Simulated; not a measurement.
# P2W (001): surface energy and levels, part 4 of 4

The task, for P2W: relax the bulk, then compute energy, relaxation and work function or band edges of the (001) face.

DFT PBEsol, scalar-relativistic, plane waves, PAW. Earlier steps stand in the parts before.

### Step 9. All atoms of the slab relaxed

The input, input.yaml:

```yaml
crystal:
  lattice:
    - [3.147202458, 0.0, 0.0]
    - [-1.573601229, 4.2282263011, 0.0]
    - [0.0, 0.0, 27.6837951447]
  atoms:
    - { symbol: P, position: [0.3021804863, 0.6043609726, 0.2709166124] }
    - { symbol: W, position: [0.7141443853, 0.4282887707, 0.3341426639] }
    - { symbol: P, position: [0.0007443342, 0.0014886684, 0.3589453231] }
    - { symbol: P, position: [0.2897349575, 0.5794699151, 0.4061921122] }
    - { symbol: W, position: [0.5763349064, 0.1526698128, 0.4309947715] }
    - { symbol: P, position: [0.9882988055, 0.9765976109, 0.4942208229] }
    - { symbol: P, position: [0.7323402502, 0.4646805004, 0.5057791771] }
    - { symbol: W, position: [0.1443041493, 0.2886082985, 0.5690052285] }
    - { symbol: P, position: [0.4309040981, 0.8618081963, 0.5938078878] }
    - { symbol: P, position: [0.7198947215, 0.4397894429, 0.6410546769] }
    - { symbol: W, position: [0.0064946703, 0.0129893406, 0.6658573361] }
    - { symbol: P, position: [0.4184585694, 0.8369171387, 0.7290833876] }
basis:
  ecutwfc: 420
kpoints:
  mp_grid: { grid: [12, 8, 1] }
hamiltonian:
  xc: pbesol
scf:
  occupations: { method: gaussian, width: 0.1 }
output:
  forces: true
  eigenvalues: true
relax:
  adjacent_minimum: "off"
  f_tol: 0.02
  max_steps: 60
efield:
  axis: 3
  dipole_correction: true
  ramp_width: 0.04
```

Run with:

```console
dft run input.yaml --threads 2 --pin off --max-ram 5632MiB --backend cpu --events-out ev --progress --plain --runs-dir out
```

The log of the run:

```text
Warning: crystal.symmetry: narrowed to the stabiliser of the k-point mesh — unitary ops 2 → 1; excluded 1 operation that carries a point of the 12×8×1 mesh (shift [0, 0, 0]) off the mesh (the run samples exactly the mesh kpoints.mp_grid names, as under crystal.symmetry.detect: false, and its converged state has the mesh's symmetry, not the crystal's; ε∞, the Born charges and the force constants of a linear response (`dielectric:` by the response, `phonons.method: dfpt`) are averaged over those of the crystal's operations that the state keeps within a tolerance, where `mesh_tensors`, `unaveraged_element` or `gamma_mean_max_change_ev_ang2` stands beside them; a row that `dielectric.field_direction` solves alone is averaged likewise, with nothing beside; a Γ-centred mesh of equal divisions is mapped onto itself by every operation and keeps the whole group, as does a half-shifted one under kpoints.further_shifts: images)
Warning: RAYON_NUM_THREADS=2 ignored (pool sized by the plan → 2); use --threads N
Engine: dft, aarch64-unknown-linux-gnu
Pseudopotentials: kind: paw
Pseudopotential: P, paw, valence charge 5, recommended cutoff 420 eV (normal), P.paw
Pseudopotential: W, paw, valence charge 14, recommended cutoff 420 eV (normal), W.paw
Functional definition: PBEsol
  exchange = pbesol_x
  correlation = pbesol_c
Crystal: 12 atoms, lattice volume = 368.391 Å³
Basis set: ecut = 420 eV, 7251 PW (Γ), exchange–correlation on 48×64×384 points (8 copies of the dense FFT grid, shifted against one another)
Bands: 60, of which v1, the nominal top of the filled ones, is band 48 counted from 1 (47 counted from 0)
Symmetry: 1 space group operations
k-points: 50 of 96 (time reversal used)
Non-local potential: P, projectors of the file, l = 0: 2, l = 1: 2, l = 2: 2
Non-local potential: W, projectors of the file, l = 0: 3, l = 1: 2, l = 2: 2, l = 3: 1
PAW form: soft (Blöchl's): semilocal exchange-correlation on the pseudo side does not see the compensation charge
PAW frozen core: P, regenerated for the run's functional, and the local potential with it (the file was generated under x = pbe(κ = 0.804, μ = 0.2195149727645171), c = pbe(β = 0.06672455060314922))
PAW frozen core: W, regenerated for the run's functional, and the local potential with it (the file was generated under x = pbe(κ = 0.804, μ = 0.2195149727645171), c = pbe(β = 0.06672455060314922))
PAW one-centre angular grid: P, 110 points (default); XC on 64 Gauss nodes
PAW one-centre angular grid: W, 590 points (default); XC on 64 Gauss nodes
Initial density: superposition of atomic densities (neutral atoms: chi_scale 0, normalization atom), corrected by the library's trained network
Initial wavefunctions: pseudopotential atomic-orbital guess
Functional: x = pbesol(κ = 0.804, μ = 0.12345679012345678), c = pbesol(β = 0.046)
SCF iter   1: F=—  HF=-46948.667535 eV  |F-HF|=—  |Δ(HF+E_count)|=         —  Δρ=5.90e-3  dr2=3.62e-1  ethr=1.77e-3  p=-0.000 e·Å  D=-1.02e-11 V/Å  ΔV_dip=0.00 eV  dr2_dipole=7.87e-7  V_vac-E_F(+/−)=5.52/5.52 eV  ⟨swp⟩=9.6  Hψ=16917  notcnv=0
efield: sawtooth ramp at fractional position 0.9800 (placed from the atoms, in the widest stretch of the axis that holds none; the zero of the levels goes with the place), width 0.0400; the density the first Hamiltonian is built on has a dipole p = -0.000 e·Å; the dipole correction subtracts the counter field D = -1.02e-11 V/Å, which shifts the + side's vacuum level by +0.00 eV against the − side's; the planar-averaged density in the ramp window peaks in size at 2.1e-5 e/Å³
preconditioner: auto → LDOS  [metal: Δε(μ)=0.009 eV  Ē_g=7.359 eV  σ=0.100 eV  W_gap=0.05  n_scr=68 (ndim 8)  ℏωp=15.5 eV  f_vac=0.441  D(μ)=6.48/eV (n_scr^D=32)  β→1.0]
SCF iter   2: F=—  HF=-46948.644914 eV  |F-HF|=—  |Δ(HF+E_count)|=   2.26e-2  Δρ=3.05e-3  dr2=8.52e-2  ethr=3.77e-4  p=-0.000 e·Å  D=-4.68e-5 V/Å  ΔV_dip=0.00 eV  dr2_dipole=3.09e-6  V_vac-E_F(+/−)=5.79/5.79 eV  ⟨swp⟩=2.2  Hψ=5057  notcnv=0  defer=202
SCF iter   3: F=—  HF=-46948.630979 eV  |F-HF|=—  |Δ(HF+E_count)|=   1.39e-2  Δρ=9.89e-4  dr2=1.81e-2  ethr=8.88e-5  p=0.000 e·Å  D=2.42e-5 V/Å  ΔV_dip=-0.00 eV  dr2_dipole=1.63e-7  V_vac-E_F(+/−)=5.71/5.71 eV  ⟨swp⟩=2.4  Hψ=5472  notcnv=0  defer=202
SCF iter   4: F=—  HF=-46948.628725 eV  |F-HF|=—  |Δ(HF+E_count)|=   2.25e-3  Δρ=3.31e-4  dr2=2.24e-3  ethr=1.88e-5  p=-0.000 e·Å  D=-1.03e-6 V/Å  ΔV_dip=0.00 eV  dr2_dipole=5.91e-9  V_vac-E_F(+/−)=5.73/5.73 eV  ⟨swp⟩=2.3  Hψ=4398  notcnv=0  defer=202
SCF iter   5: F=—  HF=-46948.628661 eV  |F-HF|=—  |Δ(HF+E_count)|=   6.33e-5  Δρ=1.06e-4  dr2=2.00e-4  ethr=2.33e-6  p=0.000 e·Å  D=4.67e-6 V/Å  ΔV_dip=-0.00 eV  dr2_dipole=1.13e-10  V_vac-E_F(+/−)=5.73/5.73 eV  ⟨swp⟩=2.2  Hψ=4406  notcnv=0  defer=97
SCF iter   6: F=—  HF=-46948.628661 eV  |F-HF|=—  |Δ(HF+E_count)|=   4.53e-7  Δρ=3.91e-5  dr2=1.76e-5  ethr=2.09e-7  p=-0.000 e·Å  D=-2.82e-6 V/Å  ΔV_dip=0.00 eV  dr2_dipole=1.28e-9  V_vac-E_F(+/−)=5.73/5.73 eV  ⟨swp⟩=2.2  Hψ=4120  notcnv=0  defer=96
iter 7 did not close the SCF: its close was put off until two iterations running show no level that it waits for move by more than its bar (scf_convergence_deferred on its scf_iter line)
SCF iter   7: F=-46948.628661 eV  HF=-46948.628662 eV  |F-HF|=1.02e-6  |Δ(HF+E_count)|=   8.56e-7  Δρ=1.23e-5  dr2=1.99e-6  ethr=1.04e-8  p=0.000 e·Å  D=1.60e-6 V/Å  ΔV_dip=-0.00 eV  dr2_dipole=4.53e-11  V_vac-E_F(+/−)=5.73/5.73 eV  ⟨swp⟩=16.7  Hψ=15899  notcnv=0
SCF iter   8: F=-46948.628662 eV  HF=-46948.628662 eV  |F-HF|=1.12e-7  |Δ(HF+E_count)|=   4.29e-7  Δρ=3.70e-6  dr2=5.47e-8  ethr=2.07e-9  p=-0.000 e·Å  D=-6.62e-7 V/Å  ΔV_dip=0.00 eV  dr2_dipole=2.07e-10  V_vac-E_F(+/−)=5.73/5.73 eV  ⟨swp⟩=3.0  Hψ=8879  notcnv=0
SCF 1 converged in 8 iterations: F = -46948.628662 eV  dr2 = 5.47e-8
relax step   1: F+E_penalty+E_count = -46948.62866223 eV  Δ(F+E_penalty+E_count) = +0.000e0 eV  max|allowed force component| = 9.643e-1 eV/Å  Δτ_max = 0.0000 Å  (8 SCF iters, dr2 threshold 1.00e-5 eV, accepted)
[... from here on, the SCF cycles and remarks between the steps are left out ...]
relax step   2: F+E_penalty+E_count = -46948.88827680 eV  Δ(F+E_penalty+E_count) = -2.596e-1 eV  max|allowed force component| = 5.081e-1 eV/Å  Δτ_max = 0.1947 Å  (6 SCF iters, dr2 threshold 5.81e-5 eV, accepted)
relax step   3: F+E_penalty+E_count = -46949.09535012 eV  Δ(F+E_penalty+E_count) = -2.071e-1 eV  max|allowed force component| = 4.680e-1 eV/Å  Δτ_max = 0.1950 Å  (6 SCF iters, dr2 threshold 1.61e-5 eV, accepted)
relax step   4: F+E_penalty+E_count = -46949.29410921 eV  Δ(F+E_penalty+E_count) = -1.988e-1 eV  max|allowed force component| = 4.001e-1 eV/Å  Δτ_max = 0.1950 Å  (6 SCF iters, dr2 threshold 6.08e-5 eV, accepted)
relax step   5: F+E_penalty+E_count = -46949.42438129 eV  Δ(F+E_penalty+E_count) = -1.303e-1 eV  max|allowed force component| = 1.598e-1 eV/Å  Δτ_max = 0.1950 Å  (6 SCF iters, dr2 threshold 1.00e-4 eV, accepted)
relax step   6: F+E_penalty+E_count = -46949.40103282 eV  Δ(F+E_penalty+E_count) = +2.335e-2 eV  max|allowed force component| = 3.539e-1 eV/Å  Δτ_max = 0.2000 Å  (7 SCF iters, dr2 threshold 4.07e-6 eV, rejected (line search))
relax step   7: F+E_penalty+E_count = -46949.45182425 eV  Δ(F+E_penalty+E_count) = -2.744e-2 eV  max|allowed force component| = 1.210e-1 eV/Å  Δτ_max = 0.0981 Å  (9 SCF iters, accepted)
relax step   8: F+E_penalty+E_count = -46949.46247072 eV  Δ(F+E_penalty+E_count) = -1.065e-2 eV  max|allowed force component| = 2.472e-2 eV/Å  Δτ_max = 0.0648 Å  (7 SCF iters, dr2 threshold 2.34e-6 eV, accepted)
relax step   9: F+E_penalty+E_count = -46949.46288027 eV  Δ(F+E_penalty+E_count) = -4.096e-4 eV  max|allowed force component| = 1.833e-2 eV/Å  Δτ_max = 0.0067 Å  (6 SCF iters, accepted)
SCF converged after 6 iterations
Free energy (F): -46949.462880 eV
Harris-Foulkes:  -46949.462880 eV  (|F-HF|=7.73e-9)
Internal energy: -46949.434943 eV  (E = F + TS)
E sigma→0 (E₀):  -46949.448912 eV
Entropy (-TS):   -0.027937 eV (-2.328 meV/atom)
Fermi energy:    4.778319 eV
Dipole field:    D = 0.000003 V/Å  (p = 0.000006 e·Å, saw-weighted, corrected)
Work function:   Φ+ = 5.0501 eV   Φ− = 5.0501 eV
Levels:          The Fermi level and band energies are counted from a zero that moves with the ramp; work functions are not
--- Per-component energies (eV) ---
  E_band       = -1427.341758
  E_kinetic    = 2386.663618
  E_local      = -90700.199968  (includes V_loc(G=0)·N_el)
  E_nonlocal   = 281.376095
  E_hartree    = 44314.549609
  E_xc         = -1558.127902
  E_vxc        = -1452.315237  (∫ρ·V_xc dr)
  E_paw        = -38178.304281  (= ΣΔE_a)
  E_vpaw       = -571.934782  (= ΣTr[D̂ρ^β])
  E_aug_tail   = -0.000215  (compensation charges beyond the density's cutoff)
  E_efield     = 0.000000  (sawtooth field / dipole correction)
  E_vefield    = 0.000000  (∫n·V_field dr)
  E_ewald      = 36503.352164
  E_core_change = 1.255937  (= ΣΔE_core)
  E_smearing   = -0.027937  (= −TS)
  E_closure    = -0.000000  (closes the sum)
  Σ components = -46949.462880   (vs F -46949.462880, Δ=0.00e0)
--- Forces (eV/Å), atoms counted from 1 ---
  atom   1  P     -0.00334061    -0.00849471     0.01833032
  atom   2  W      0.00015406     0.00740723    -0.01720953
  atom   3  P      0.00370992     0.00187087    -0.00350827
  atom   4  P      0.00174527     0.00980382    -0.00102520
  atom   5  W     -0.00175956    -0.00805288     0.00232085
  atom   6  P     -0.00120740     0.00634002     0.00235988
  atom   7  P      0.00120640    -0.00633489    -0.00237418
  atom   8  W      0.00175762     0.00808479    -0.00242065
  atom   9  P     -0.00174291    -0.00972782     0.00103413
  atom  10  P     -0.00370329    -0.00191774     0.00349710
  atom  11  W     -0.00015426    -0.00746400     0.01729496
  atom  12  P      0.00333470     0.00848500    -0.01830105
  max |Σ_I F_I| component: 1.64e-6 eV/Å
--- Band table (eV; the first three rows and the last of 50) ---
  k-point 0: bands = ["-69.5000", "-69.5000", "-69.3263", "-69.3262", "-33.8862", "-33.8813", "-33.8058", "-33.8051", "-33.7278", "-33.7278", "-33.6369", "-33.6259", "-33.6007", "-33.5994", "-33.5832", "-33.5821", "-10.7263", "-10.1654", "-9.4713", "-7.2557", "-6.8282", "-4.5322", "-4.5247", "-3.8762", "-2.9673", "-2.3118", "-1.9943", "-1.8304", "-0.7518", "0.2069", "0.4079", "0.6211", "0.8192", "1.0576", "1.1624", "1.2254", "1.2311", "1.5573", "1.7089", "2.4332", "2.5315", "2.5761", "2.6955", "3.0383", "3.8094", "4.4491", "4.5647", "4.8172", "4.8576", "6.0476", "6.0704", "6.0946", "6.2881", "6.3442", "6.8164", "6.8823", "7.7986", "8.1020", "8.4107", "8.6860"]
[... 3 lines left out ...]
--- Relaxed structure (9 steps of the walk, 8 accepted, 0 SCFs on fresh bases) ---
  F+E_penalty+E_count = -46949.46288027 eV   max|allowed force component| = 1.833e-2 eV/Å
  atoms:
    - { symbol: P, position: [0.3935301486575021, 0.7861201155194676, 0.2901355932940963] }
    - { symbol: W, position: [0.7239875235744844, 0.4466447805025502, 0.3354616879721775] }
    - { symbol: P, position: [0.0010959668718571007, 0.001846047211938801, 0.36028124606930584] }
    - { symbol: P, position: [0.2896279360312196, 0.5793379707204717, 0.4060812832005752] }
    - { symbol: W, position: [0.5757026834671489, 0.15149936289508986, 0.4313232898783596] }
    - { symbol: P, position: [0.9874220176382806, 0.9746769107388763, 0.49405693756444663] }
    - { symbol: P, position: [0.7332162556108363, 0.4665995683047079, 0.5059432761521153] }
    - { symbol: W, position: [0.14493560805083483, 0.28977722190660343, 0.5686769155311114] }
    - { symbol: P, position: [0.43101016372380657, 0.8619383551039115, 0.593918734457501] }
    - { symbol: P, position: [0.7195436344165959, 0.43943372144979637, 0.6397187537246126] }
    - { symbol: W, position: [-0.003347572072992942, -0.005364851010119625, 0.6645381273980095] }
    - { symbol: P, position: [0.3271099679804268, 0.655159464556706, 0.7098641547576892] }
```

It took 10 min on 2 threads of Arm Neoverse V1, shared host; peak memory 1.2 GiB.

Step by step:

```
step  E - E(step 1) (eV/cell)  largest force component (eV/Å)
   1                   0.0000                          0.9643
   2                  -0.2596                          0.5081
   3                  -0.4667                          0.4681
   4                  -0.6654                          0.4001
   5                  -0.7957                          0.1598
   6                  -0.7724                          0.3539
   7                  -0.8232                          0.1210
   8                  -0.8338                          0.0247
   9                  -0.8342                          0.0183
```

Step 1 is the start. Step 6 was tried and not accepted.

This gives work function 5.05 eV.

Plane-averaged electrostatic potential energy of an electron across the slab, counted from the Fermi level:

(z (Å), V (eV)): (2.31, 5.05), (2.88, 5.05), (3.17, 5.05), (3.75, 5.05), (4.33, 5.05), (4.61, 5.05), (5.19, 5.04), (5.48, 5.03), (6.06, 4.95), (6.63, 4.49), (6.92, 3.73), (7.50, -1.75), (8.07, -8.09), (8.36, -8.43), (8.94, -11.15), (9.23, -14.15), (9.80, -16.23), (10.38, -8.70), (10.67, -7.46), (11.25, -14.19), (11.82, -15.31), (12.11, -12.04), (12.69, -4.13), (13.27, -8.21), (13.55, -14.36), (14.13, -14.36), (14.42, -8.21), (15.00, -4.13), (15.57, -12.04), (15.86, -15.31), (16.44, -14.19), (17.01, -7.46), (17.30, -8.70), (17.88, -16.23), (18.46, -14.15), (18.74, -11.15), (19.32, -8.43), (19.61, -8.09), (20.19, -1.75), (20.76, 3.73), (21.05, 4.49), (21.63, 4.95), (22.20, 5.03), (22.49, 5.04), (23.07, 5.05), (23.36, 5.05), (23.93, 5.05), (24.51, 5.05), (24.80, 5.05), (25.38, 5.05)

### Step 10. Surface energy and levels of (001)

γ = (E_slab − N E_bulk) / (2A); here N = 12 and A = 13.31 Å².

|  | as cut | relaxed |
| --- | --- | --- |
| surface energy, mean of both faces | 2.26 J/m² | 1.76 J/m² |
| work function | 5.73 eV | 5.05 eV |
| dipole along +c (e·Å/cell) | 0.000 | 0.000 |

How the layers moved (bottom to top):

| plane | atoms | spacing to the next, as cut (Å) | relaxed (Å) | change (%) | rumpling (Å) |
| --- | --- | --- | --- | --- | --- |
| 1 | P | 1.750 | 1.255 | -28.3 | 0.000 |
| 2 | W | 0.687 | 0.687 | +0.1 | 0.000 |
| 3 | P | 1.308 | 1.268 | -3.1 | 0.000 |
| 4 | P | 0.687 | 0.699 | +1.8 | 0.000 |
| 5 | W | 1.750 | 1.737 | -0.8 | 0.000 |
| 6 | P | 0.320 | 0.329 | +2.8 | 0.000 |
| 7 | P | 1.750 | 1.737 | -0.8 | 0.000 |
| 8 | W | 0.687 | 0.699 | +1.8 | 0.000 |
| 9 | P | 1.308 | 1.268 | -3.1 | 0.000 |
| 10 | P | 0.687 | 0.687 | +0.1 | 0.000 |
| 11 | W | 1.750 | 1.255 | -28.3 | 0.000 |
| 12 | P |  |  |  | 0.000 |

### Step 11. Outcome

The summary covers parts 1 to 4. Changes of volume or cell count from the first structure of part 1.

```
                                                                     quantity                                                                       value
                                            bulk: relaxed cell (conventional)  a = 8.456 Å, b = 3.147 Å, c = 7.450 Å, α = 90.00°, β = 119.23°, γ = 90.00°
                                                   bulk: space group (0.01 Å)                                                               C2/m (No. 12)
                                                                 bulk: volume                                                               14.42 Å³/atom
bulk: formation energy (elements from runs with the same settings, not shown)                                                               -0.48 eV/atom
                                     surface energy, (001), cut with P on top                                                                   1.76 J/m²
                                      work function, (001), cut with P on top                                                                     5.05 eV
```

In words: The bulk cell shrank by 1.2 % in volume on relaxing. The start is a reported cell, which holds thermal expansion that this zero-temperature run lacks. The outermost spacing of (001) contracts by 28.3 %, and relaxation gains 0.504 J/m² a face. Spin-orbit coupling is left out for W.
